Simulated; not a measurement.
# WS2: relaxing the atoms and GW levels

Method: DFT PBE, scalar-relativistic, plane waves, PAW, and further levels as typed in the inputs.

## 1. The structure to begin with

The structure is hexagonal, space group P6_3/mmc (No. 194). The conventional cell has a = 3.153 Å, b = 3.153 Å, c = 12.323 Å, α = 90.00°, β = 90.00°, γ = 120.00°. Around W (site symmetry -6m2) lie 6 S at 2.40 Å. S (site symmetry 3m) has 3 W at 2.40 Å as nearest neighbours.

As a file:

```
W S
1.0
     3.15320    0.00000    0.00000
    -1.57660    2.73075    0.00000
     0.00000    0.00000   12.32300
W S
2 4
Direct
  0.33333 0.66667 0.25000
  0.66667 0.33333 0.75000
  0.33333 0.66667 0.62250
  0.66667 0.33333 0.12250
  0.33333 0.66667 0.87750
  0.66667 0.33333 0.37750
```

The structure comes from the Crystallography Open Database.

## 2. Relaxing the atoms: WS2, no spin

The input, input.yaml:

```yaml
crystal:
  lattice:
    - [3.1532, 0.0, 0.0]
    - [-1.5766, 2.7307513032, 0.0]
    - [0.0, 0.0, 12.323]
  atoms:
    - { symbol: W, position: [0.3333333333, 0.6666666667, 0.25] }
    - { symbol: W, position: [0.6666666667, 0.3333333333, 0.75] }
    - { symbol: S, position: [0.3333333333, 0.6666666667, 0.6225] }
    - { symbol: S, position: [0.6666666667, 0.3333333333, 0.1225] }
    - { symbol: S, position: [0.3333333333, 0.6666666667, 0.8775] }
    - { symbol: S, position: [0.6666666667, 0.3333333333, 0.3775] }
scf:
  occupations: { method: fixed }
output:
  forces: true
  stress: true
  eigenvalues: true
  write_density: true
  write_potential: true
  elf: true
  volumetric_format: npy
kpoints:
  mp_grid: { grid: [9, 9, 3] }
relax:
  f_tol: 0.003
  max_steps: 60
```

Run with:

```bash
dft run input.yaml --threads 8 --pin off --max-ram 22528MiB --backend cpu --events-out ev --progress --plain --runs-dir out
```

Q: Estimate wall time and peak memory on 8 threads of Intel Xeon Platinum 8375C at 2.90GHz (Ice Lake), shared host.

About 3.1 s, with a peak of 0.59 GiB.
